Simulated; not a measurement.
**F₂Ga₂H₆N₂: a spread of methods and bases**

How do the results and run time of F₂Ga₂H₆N₂ respond when the settings are drawn wide?

Method: the settings change from run to run; program: unnamed code, Gaussian basis.

## Step 1: The geometry

An earlier PBE0-D4 in a triple-zeta def2 set relaxation fixed the geometry.

12 atoms, charge 0, spin multiplicity 1.

Atoms are counted from 1 here; the program's logs count them from 0.

Bond lengths: F1–Ga2 1.773 Å, Ga2–N3 1.999 Å, Ga2–N6 1.999 Å, Ga2–H7 1.555 Å, N3–Ga4 1.999 Å, N3–H8 1.016 Å, N3–H9 1.012 Å, Ga4–F5 1.773 Å, Ga4–N6 1.999 Å, Ga4–H10 1.555 Å, N6–H11 1.012 Å, N6–H12 1.016 Å. Angles: F1–Ga2–N3 104.2°, F1–Ga2–N6 104.2°, F1–Ga2–H7 121.3°, N3–Ga2–N6 86.6°, N3–Ga2–H7 117.3°, N6–Ga2–H7 117.3°, Ga2–N3–Ga4 93.1°, Ga2–N3–H8 110.7°, Ga2–N3–H9 117.2°, Ga4–N3–H8 110.7°, Ga4–N3–H9 117.2°, H8–N3–H9 107.4°, N3–Ga4–F5 104.2°, N3–Ga4–N6 86.6°, N3–Ga4–H10 117.3°, F5–Ga4–N6 104.2°, F5–Ga4–H10 121.3°, N6–Ga4–H10 117.3° and more.

## Step 2: BLYP/6-31G

Set apart from the defaults: charge -1, multiplicity 2, atoms shaken by 0.15 Å, density fitting with cc-pVTZ-jkfit, D4 dispersion, the search for lower states set to full.

in.yaml reads:

```yaml
crystal:
  periodic: [false, false, false]
  atoms:
    - {symbol: F, position_ang: [-2.017857, -0.693936, 1.060567]}
    - {symbol: Ga, position_ang: [-0.284316, -0.716152, 1.133116]}
    - {symbol: N, position_ang: [0.345343, -1.262868, -0.664234]}
    - {symbol: Ga, position_ang: [0.763862, 0.678704, -1.059915]}
    - {symbol: F, position_ang: [-0.704339, 1.015429, -2.362806]}
    - {symbol: N, position_ang: [-0.136744, 1.145549, 0.675389]}
    - {symbol: H, position_ang: [0.226479, -1.186606, 2.318452]}
    - {symbol: H, position_ang: [-0.506623, -1.551815, -1.158905]}
    - {symbol: H, position_ang: [0.766379, -2.127165, -0.540251]}
    - {symbol: H, position_ang: [2.053504, 0.854284, -1.422085]}
    - {symbol: H, position_ang: [0.328801, 1.825643, 1.271738]}
    - {symbol: H, position_ang: [-1.086754, 1.737995, 0.463574]}
basis:
  gaussian: {orbitals: 6-31G, fitting: {mean_field: cc-pVTZ-jkfit}}
total_charge: -1
magnetization: {spin_polarized: true, initial_magnetization: 1}
hamiltonian: {xc: {name: BLYP}, dispersion: d4}
scf: {lower_state_search: full}
output: {forces: true}
```

Run with:

```sh
$ dft run in.yaml --threads 4 --pin off --events-out ev --progress --plain --max-ram 11315MiB
```

Output (excerpt; [...] marks lines left out):

```text
Functional definition: BLYP
  name "BLYP"
  cite "Becke, Phys. Rev. A 38, 3098 (1988) doi:10.1103/PhysRevA.38.3098"
  cite "Lee, Yang & Parr, Phys. Rev. B 37, 785 (1988) doi:10.1103/PhysRevB.37.785"
[...]
910 factors; integrals over basis functions are off by at most 2.4e-2 eV
[...]
mean field -113251.95087968 eV, -4161.9324298990 hartree, gradient 1.2e-5 eV, S^2 0.750370; 10 other end points of the search recorded, 0 dependent functions left out
[...]
reference -113251.95129963 eV, -4161.9324453316 hartree; 51, 50 occupied and 55, 56 virtual orbitals, 910 factors
Total energy: -113252.75864627 eV, -4161.9621147736 hartree
Atom 0 at    -2.017857    -0.693936     1.060567 Å, force    -2.894320    -0.406750    -0.074743 eV/Å
Atom 1 at    -0.284316    -0.716152     1.133116 Å, force    -0.368335     0.421574    -1.280811 eV/Å
Atom 2 at     0.345343    -1.262868    -0.664234 Å, force    -1.982748     1.933455     0.052750 eV/Å
Atom 3 at     0.763862     0.678704    -1.059915 Å, force    -5.175845     0.346477    -0.647349 eV/Å
Atom 4 at    -0.704339     1.015429    -2.362806 Å, force     1.660590    -0.362848     1.231493 eV/Å
Atom 5 at    -0.136744     1.145549     0.675389 Å, force    -1.737720     2.424911    -1.228508 eV/Å
Atom 6 at     0.226479    -1.186606     2.318452 Å, force     1.788283    -1.443309     3.173640 eV/Å
Atom 7 at    -0.506623    -1.551815    -1.158905 Å, force    -0.475543     0.570452    -0.398711 eV/Å
Atom 8 at     0.766379    -2.127165    -0.540251 Å, force     2.447425    -2.223448     0.169971 eV/Å
Atom 9 at     2.053504     0.854284    -1.422085 Å, force     4.272631     0.588582    -1.426114 eV/Å
Atom 10 at     0.328801     1.825643     1.271738 Å, force     0.876795    -0.052750     0.263428 eV/Å
Atom 11 at    -1.086754     1.737995     0.463574 Å, force     1.588787    -1.796347     0.164953 eV/Å
Dipole moment:     0.542990    -0.242170     0.175724 e Å
```

Run time: 12 s. Hardware: 4 threads of Arm Neoverse V1, shared host.

Largest force 5.228 eV/Å, ⟨S²⟩ 0.750.

## Step 3: PBE0/6-31G

This run has density fitting with cc-pVTZ-jkfit, D3(BJ) dispersion.

in.yaml reads:

```yaml
crystal:
  periodic: [false, false, false]
  atoms:
    - {symbol: F, position_ang: [-2.190942, -0.837262, 1.179213]}
    - {symbol: Ga, position_ang: [-0.423349, -0.703033, 1.206122]}
    - {symbol: N, position_ang: [0.135579, -1.200840, -0.647840]}
    - {symbol: Ga, position_ang: [0.691718, 0.666037, -1.098243]}
    - {symbol: F, position_ang: [-0.522155, 1.211603, -2.269568]}
    - {symbol: N, position_ang: [-0.066345, 1.191354, 0.675707]}
    - {symbol: H, position_ang: [0.411908, -1.283279, 2.382020]}
    - {symbol: H, position_ang: [-0.667901, -1.480430, -1.202788]}
    - {symbol: H, position_ang: [0.834903, -1.926762, -0.740702]}
    - {symbol: H, position_ang: [2.207749, 0.921623, -1.329371]}
    - {symbol: H, position_ang: [0.525397, 1.739197, 1.287550]}
    - {symbol: H, position_ang: [-0.936570, 1.701801, 0.557909]}
basis:
  gaussian: {orbitals: 6-31G, fitting: {mean_field: cc-pVTZ-jkfit}}
hamiltonian: {xc: {name: PBE0}, dispersion: d3bj}
output: {forces: true}
```

The command is unchanged.

Output (excerpt; [...] marks lines left out):

```text
Functional definition: PBE0
  name "PBE0"
  cite "Adamo & Barone, J. Chem. Phys. 110, 6158 (1999) doi:10.1063/1.478522"
  cite "Perdew, Burke & Ernzerhof, Phys. Rev. Lett. 77, 3865 (1996) doi:10.1103/PhysRevLett.77.3865"
  parent pbe
[...]
910 factors; integrals over basis functions are off by at most 2.4e-2 eV
[...]
mean field -113231.15950703 eV, -4161.1683610467 hartree, gradient 8.7e-5 eV, S^2 0.000000; 0 other end points of the search recorded, 0 dependent functions left out
[...]
reference -113231.15956233 eV, -4161.1683630790 hartree; 50, 50 occupied and 56, 56 virtual orbitals, 910 factors
Total energy: -113231.40275357 eV, -4161.1773001923 hartree
Atom 0 at    -2.190942    -0.837262     1.179213 Å, force    -0.243434    -0.072292     0.093575 eV/Å
Atom 1 at    -0.423349    -0.703033     1.206122 Å, force     0.217029     0.102493    -0.152176 eV/Å
Atom 2 at     0.135579    -1.200840    -0.647840 Å, force     0.065470     0.375799     0.255100 eV/Å
Atom 3 at     0.691718     0.666037    -1.098243 Å, force     0.023065    -0.135631     0.248568 eV/Å
Atom 4 at    -0.522155     1.211603    -2.269568 Å, force    -0.088377     0.118170    -0.226878 eV/Å
Atom 5 at    -0.066345     1.191354     0.675707 Å, force     0.131374    -0.403178    -0.176052 eV/Å
Atom 6 at     0.411908    -1.283279     2.382020 Å, force    -0.018005    -0.006347     0.008995 eV/Å
Atom 7 at    -0.667901    -1.480430    -1.202788 Å, force    -0.271990    -0.002755    -0.133225 eV/Å
Atom 8 at     0.834903    -1.926762    -0.740702 Å, force     0.240309    -0.103444     0.054798 eV/Å
Atom 9 at     2.207749     0.921623    -1.329371 Å, force    -0.005015     0.009796    -0.017914 eV/Å
Atom 10 at     0.525397     1.739197     1.287550 Å, force     0.228393     0.038681     0.133467 eV/Å
Atom 11 at    -0.936570     1.701801     0.557909 Å, force    -0.278819     0.078708    -0.088257 eV/Å
Dipole moment:     0.748479    -0.103205     0.300859 e Å
```

Run time: 1.8 s. Hardware: 4 threads of Arm Neoverse V1, shared host; peak memory 0.26 GiB.

Largest force 0.459 eV/Å, dipole 3.91 D.

## Step 4: PBE0/aug-cc-pVTZ

Options: atoms shaken by 0.08 Å, density fitting with def2-universal-jkfit, a grid of angular degree 11.

in.yaml reads:

```yaml
crystal:
  periodic: [false, false, false]
  atoms:
    - {symbol: F, position_ang: [-2.098318, -0.839656, 1.116776]}
    - {symbol: Ga, position_ang: [-0.443622, -0.686282, 1.107930]}
    - {symbol: N, position_ang: [0.196142, -1.119740, -0.642380]}
    - {symbol: Ga, position_ang: [0.740775, 0.576574, -1.115604]}
    - {symbol: F, position_ang: [-0.588746, 1.139553, -2.186810]}
    - {symbol: N, position_ang: [-0.082477, 1.182572, 0.652424]}
    - {symbol: H, position_ang: [0.460424, -1.400064, 2.407804]}
    - {symbol: H, position_ang: [-0.611257, -1.431457, -1.142056]}
    - {symbol: H, position_ang: [0.905023, -1.961764, -0.688791]}
    - {symbol: H, position_ang: [2.130713, 0.854115, -1.318667]}
    - {symbol: H, position_ang: [0.682525, 1.693254, 1.219418]}
    - {symbol: H, position_ang: [-0.967791, 1.659244, 0.588974]}
basis:
  gaussian: {orbitals: aug-cc-pVTZ, fitting: {mean_field: def2-universal-jkfit}, final_grid: {core_spheres: 5, valence_spheres: 4, degree: 11}}
hamiltonian: {xc: {name: PBE0}}
output: {forces: true}
```

Launched as before.

Output (excerpt; [...] marks lines left out):

```text
Functional definition: PBE0
  name "PBE0"
  cite "Adamo & Barone, J. Chem. Phys. 110, 6158 (1999) doi:10.1063/1.478522"
  cite "Perdew, Burke & Ernzerhof, Phys. Rev. Lett. 77, 3865 (1996) doi:10.1103/PhysRevLett.77.3865"
  parent pbe
[...]
948 factors; integrals over basis functions are off by at most 1.2e0 eV
[...]
mean field -113255.04996023 eV, -4162.0463190083 hartree, gradient 6.9e-5 eV, S^2 0.000000; 0 other end points of the search recorded, 0 dependent functions left out
[...]
reference -113255.05002765 eV, -4162.0463214860 hartree; 50, 50 occupied and 390, 390 virtual orbitals, 948 factors
Total energy: -113255.05002765 eV, -4162.0463214860 hartree
Atom 0 at    -2.098318    -0.839656     1.116776 Å, force    -3.499516    -0.326742    -0.043038 eV/Å
Atom 1 at    -0.443622    -0.686282     1.107930 Å, force     4.016241    -0.333461     3.028617 eV/Å
Atom 2 at     0.196142    -1.119740    -0.642380 Å, force     1.935182    -5.072214    -0.685503 eV/Å
Atom 3 at     0.740775     0.576574    -1.115604 Å, force    -2.043052     2.088150    -0.160676 eV/Å
Atom 4 at    -0.588746     1.139553    -2.186810 Å, force     0.339439    -0.138021    -0.044647 eV/Å
Atom 5 at    -0.082477     1.182572     0.652424 Å, force     2.588764     0.458258     0.920505 eV/Å
Atom 6 at     0.460424    -1.400064     2.407804 Å, force    -0.871360     0.714885    -1.323530 eV/Å
Atom 7 at    -0.611257    -1.431457    -1.142056 Å, force    -0.532111    -0.294379    -0.560749 eV/Å
Atom 8 at     0.905023    -1.961764    -0.688791 Å, force    -1.886129     2.427142     0.204026 eV/Å
Atom 9 at     2.130713     0.854115    -1.318667 Å, force     2.145184     0.527483    -0.386914 eV/Å
Atom 10 at     0.682525     1.693254     1.219418 Å, force    -2.348335    -0.743234    -1.043664 eV/Å
Atom 11 at    -0.967791     1.659244     0.588974 Å, force     0.155694     0.692133     0.095573 eV/Å
Dipole moment:     0.692539    -0.165228     0.101757 e Å
```

It took 13 s on 4 threads of Arm Neoverse V1, shared host; peak memory 1.6 GiB.

Largest force 5.472 eV/Å, dipole 3.45 D.

## Step 5: PBE0-DH/6-31G*

Options: charge +1, multiplicity 2, coordinates scaled by 1.12.

in.yaml reads:

```yaml
crystal:
  periodic: [false, false, false]
  atoms:
    - {symbol: F, position_ang: [-2.453855, -0.937733, 1.320719]}
    - {symbol: Ga, position_ang: [-0.474151, -0.787397, 1.350857]}
    - {symbol: N, position_ang: [0.151848, -1.344941, -0.725581]}
    - {symbol: Ga, position_ang: [0.774725, 0.745961, -1.230032]}
    - {symbol: F, position_ang: [-0.584813, 1.356995, -2.541916]}
    - {symbol: N, position_ang: [-0.074306, 1.334316, 0.756792]}
    - {symbol: H, position_ang: [0.461336, -1.437272, 2.667862]}
    - {symbol: H, position_ang: [-0.748050, -1.658082, -1.347123]}
    - {symbol: H, position_ang: [0.935092, -2.157973, -0.829586]}
    - {symbol: H, position_ang: [2.472678, 1.032218, -1.488896]}
    - {symbol: H, position_ang: [0.588444, 1.947901, 1.442056]}
    - {symbol: H, position_ang: [-1.048959, 1.906018, 0.624858]}
basis:
  gaussian: {orbitals: "6-31G*"}
total_charge: 1
magnetization: {spin_polarized: true, initial_magnetization: 1}
hamiltonian: {xc: {name: PBE0-DH}}
output: {forces: true}
```

The command is unchanged.

Output (excerpt; [...] marks lines left out):

```text
Functional definition: PBE0-DH
  name "PBE0-DH"
  cite "Brémond & Adamo, J. Chem. Phys. 135, 024106 (2011) doi:10.1063/1.3604569"
  cite "Perdew, Burke & Ernzerhof, Phys. Rev. Lett. 77, 3865 (1996) doi:10.1103/PhysRevLett.77.3865"
[...]
1336 factors; integrals over basis functions are off by at most 6.2e-4 eV
[...]
mean field -113209.22826044 eV, -4160.3624026001 hartree, gradient 2.0e-6 eV, S^2 0.784683; 6 other end points of the search recorded, 0 dependent functions left out
22 core orbitals not correlated: weight in the atoms' cores, before any rotation towards them, 1.000 or more for the frozen orbitals, at most 0.000 for the correlated occupied ones
reference -113209.22829758 eV, -4160.3624039649 hartree; 28, 27 occupied and 92, 93 virtual orbitals, 1336 factors
second order -40.95490725 eV of doubles, -0.00000000 eV of singles
[...]
Atom 2 at     0.151848    -1.344941    -0.725581 Å, force    -0.216192    -2.606620    -1.653219 eV/Å
Atom 3 at     0.774725     0.745961    -1.230032 Å, force    -2.329160     2.247725    -0.702555 eV/Å
Atom 4 at    -0.584813     1.356995    -2.541916 Å, force     2.781838    -1.576911     2.787595 eV/Å
Atom 5 at    -0.074306     1.334316     0.756792 Å, force    -0.460763     0.963233     0.349457 eV/Å
Atom 6 at     0.461336    -1.437272     2.667862 Å, force    -0.763336     0.457659    -1.535423 eV/Å
Atom 7 at    -0.748050    -1.658082    -1.347123 Å, force     2.716572     0.839707     1.813580 eV/Å
Atom 8 at     0.935092    -2.157973    -0.829586 Å, force    -2.440365     2.416399     0.254613 eV/Å
Atom 9 at     2.472678     1.032218    -1.488896 Å, force    -1.640202    -0.618825     0.276839 eV/Å
Atom 10 at     0.588444     1.947901     1.442056 Å, force    -2.167865    -2.042309    -2.262486 eV/Å
Atom 11 at    -1.048959     1.906018     0.624858 Å, force     3.171873    -1.849620     0.435771 eV/Å
Dipole moment:     1.280366    -0.508348     0.317500 e Å
```

Run time: 49 s. Hardware: 4 threads of Arm Neoverse V1, shared host; peak memory 0.94 GiB.

Largest force 4.242 eV/Å, ⟨S²⟩ 0.785.

## Step 6: SVWN5/def2-SVP

Options: density fitting with def2-universal-jkfit.

in.yaml reads:

```yaml
crystal:
  periodic: [false, false, false]
  atoms:
    - {symbol: F, position_ang: [-2.190942, -0.837262, 1.179213]}
    - {symbol: Ga, position_ang: [-0.423349, -0.703033, 1.206122]}
    - {symbol: N, position_ang: [0.135579, -1.200840, -0.647840]}
    - {symbol: Ga, position_ang: [0.691718, 0.666037, -1.098243]}
    - {symbol: F, position_ang: [-0.522155, 1.211603, -2.269568]}
    - {symbol: N, position_ang: [-0.066345, 1.191354, 0.675707]}
    - {symbol: H, position_ang: [0.411908, -1.283279, 2.382020]}
    - {symbol: H, position_ang: [-0.667901, -1.480430, -1.202788]}
    - {symbol: H, position_ang: [0.834903, -1.926762, -0.740702]}
    - {symbol: H, position_ang: [2.207749, 0.921623, -1.329371]}
    - {symbol: H, position_ang: [0.525397, 1.739197, 1.287550]}
    - {symbol: H, position_ang: [-0.936570, 1.701801, 0.557909]}
basis:
  gaussian: {orbitals: def2-SVP, fitting: {mean_field: def2-universal-jkfit}}
hamiltonian: {xc: {name: SVWN5}}
output: {forces: true}
```

The command is unchanged.

Output (excerpt; [...] marks lines left out):

```text
Functional definition: SVWN5
  name "SVWN5"
  cite "Dirac, Proc. Camb. Phil. Soc. 26, 376 (1930) doi:10.1017/S0305004100016108"
  cite "Slater, Phys. Rev. 81, 385 (1951) doi:10.1103/PhysRev.81.385"
  cite "Vosko, Wilk & Nusair, Can. J. Phys. 58, 1200 (1980) doi:10.1139/p80-159"
[...]
948 factors; integrals over basis functions are off by at most 3.4e-1 eV
[...]
mean field -113029.55992997 eV, -4153.7597132390 hartree, gradient 2.1e-5 eV, S^2 0.000000; 0 other end points of the search recorded, 0 dependent functions left out
[...]
reference -113029.55997776 eV, -4153.7597149951 hartree; 50, 50 occupied and 100, 100 virtual orbitals, 948 factors
Total energy: -113029.55997776 eV, -4153.7597149951 hartree
Atom 0 at    -2.190942    -0.837262     1.179213 Å, force     0.420766     0.040436    -0.008918 eV/Å
Atom 1 at    -0.423349    -0.703033     1.206122 Å, force    -0.213470     0.177841    -0.353917 eV/Å
Atom 2 at     0.135579    -1.200840    -0.647840 Å, force     0.055468     0.985902     0.612737 eV/Å
Atom 3 at     0.691718     0.666037    -1.098243 Å, force    -0.430735    -0.088952     0.094961 eV/Å
Atom 4 at    -0.522155     1.211603    -2.269568 Å, force     0.276528    -0.136546     0.289188 eV/Å
Atom 5 at    -0.066345     1.191354     0.675707 Å, force     0.225460    -1.024879    -0.499940 eV/Å
Atom 6 at     0.411908    -1.283279     2.382020 Å, force    -0.021593    -0.012294     0.019186 eV/Å
Atom 7 at    -0.667901    -1.480430    -1.202788 Å, force    -0.649380    -0.155400    -0.406562 eV/Å
Atom 8 at     0.834903    -1.926762    -0.740702 Å, force     0.553398    -0.541771    -0.054101 eV/Å
Atom 9 at     2.207749     0.921623    -1.329371 Å, force     0.000824     0.015425    -0.027227 eV/Å
Atom 10 at     0.525397     1.739197     1.287550 Å, force     0.473913     0.399980     0.466956 eV/Å
Atom 11 at    -0.936570     1.701801     0.557909 Å, force    -0.691179     0.340258    -0.132364 eV/Å
Dipole moment:     0.602529    -0.083082     0.242188 e Å
```

Run time: 1.2 s. Hardware: 4 threads of Arm Neoverse V1, shared host.

Largest force 1.162 eV/Å, dipole 3.14 D.

## Step 7: rPW86-PBE/x2c-TZVPPall

Options: a grid of angular degree 47.

Edit in.yaml of step 6 so:

```diff
@@ -16,4 +16,4 @@
 basis:
-  gaussian: {orbitals: def2-SVP, fitting: {mean_field: def2-universal-jkfit}}
-hamiltonian: {xc: {name: SVWN5}}
+  gaussian: {orbitals: x2c-TZVPPall, final_grid: {core_spheres: 20, valence_spheres: 16, degree: 47}}
+hamiltonian: {xc: {name: rPW86-PBE}}
 output: {forces: true}
```

Launched as before.

Output (excerpt; [...] marks lines left out):

```text
Functional definition: rPW86-PBE
  name "rPW86-PBE"
  cite "Murray, Lee & Langreth, J. Chem. Theory Comput. 5, 2754 (2009) doi:10.1021/ct900365q"
  cite "Perdew, Burke & Ernzerhof, Phys. Rev. Lett. 77, 3865 (1996) doi:10.1103/PhysRevLett.77.3865"
  parent pbe
[...]
1700 factors; their error is unknown
[...]
mean field -114381.03430340 eV, -4203.4254804004 hartree, gradient 2.8e-5 eV, S^2 0.000000; 0 other end points of the search recorded, 0 dependent functions left out
[...]
reference -114381.03442859 eV, -4203.4254850011 hartree; 50, 50 occupied and 254, 254 virtual orbitals, 1700 factors
Total energy: -114381.03442859 eV, -4203.4254850011 hartree
Relativity: scalar
Atom 0 at    -2.190942    -0.837262     1.179213 Å, force    -0.747576    -0.060954    -0.003817 eV/Å
Atom 1 at    -0.423349    -0.703033     1.206122 Å, force     0.588455    -0.287476     0.609329 eV/Å
Atom 2 at     0.135579    -1.200840    -0.647840 Å, force    -0.009700    -0.189719    -0.117269 eV/Å
Atom 3 at     0.691718     0.666037    -1.098243 Å, force     0.890538     0.083432    -0.014980 eV/Å
Atom 4 at    -0.522155     1.211603    -2.269568 Å, force    -0.507276     0.234175    -0.500474 eV/Å
Atom 5 at    -0.066345     1.191354     0.675707 Å, force    -0.042115     0.196623     0.096327 eV/Å
Atom 6 at     0.411908    -1.283279     2.382020 Å, force    -0.044132     0.021824    -0.045897 eV/Å
Atom 7 at    -0.667901    -1.480430    -1.202788 Å, force    -0.170817    -0.091715    -0.137117 eV/Å
Atom 8 at     0.834903    -1.926762    -0.740702 Å, force     0.164250    -0.188907    -0.032774 eV/Å
Atom 9 at     2.207749     0.921623    -1.329371 Å, force    -0.067111    -0.006189     0.001514 eV/Å
Atom 10 at     0.525397     1.739197     1.287550 Å, force     0.135921     0.147407     0.153327 eV/Å
Atom 11 at    -0.936570     1.701801     0.557909 Å, force    -0.190438     0.141501    -0.008170 eV/Å
Dipole moment:     0.647456    -0.089281     0.260243 e Å
```

It took 9.5 s on 4 threads of Arm Neoverse V1, shared host; peak memory 0.58 GiB.

Largest force 0.895 eV/Å, dipole 3.38 D.

## Step 8: MP2/def2-SVP

This run has multiplicity 3, high accuracy.

Edit in.yaml of step 7 so:

```diff
@@ -16,4 +16,6 @@
 basis:
-  gaussian: {orbitals: x2c-TZVPPall, final_grid: {core_spheres: 20, valence_spheres: 16, degree: 47}}
-hamiltonian: {xc: {name: rPW86-PBE}}
-output: {forces: true}
+  gaussian: {orbitals: def2-SVP}
+magnetization: {spin_polarized: true, initial_magnetization: 2}
+hamiltonian: {xc: {name: HF}}
+correlation: {method: mp2}
+accuracy: high
```

Same command.

Output (excerpt; [...] marks lines left out):

```text
Functional definition: HF
  name "HF"
  cite "Fock, Z. Phys. 61, 126 (1930) doi:10.1007/BF01340294"
  parent pbe
[...]
3360 factors; integrals over basis functions are off by at most 4.3e-8 eV
[...]
mean field -113116.30208737 eV, -4156.9474287275 hartree, gradient 2.3e-8 eV, S^2 2.012053; 6 other end points of the search recorded, 0 dependent functions left out
22 core orbitals not correlated: weight in the atoms' cores, before any rotation towards them, 1.000 or more for the frozen orbitals, at most 0.000 for the correlated occupied ones
reference -113116.30208737 eV, -4156.9474287275 hartree; 29, 27 occupied and 99, 101 virtual orbitals, 3360 factors
second order -31.10954068 eV of doubles, -0.00000000 eV of singles
Total energy: -113147.41162805 eV, -4158.0906832608 hartree
```

Run time: 55 s. Hardware: 4 threads of Arm Neoverse V1, shared host; peak memory 1.3 GiB.

⟨S²⟩ 2.012.

[end of part 1 of 2]
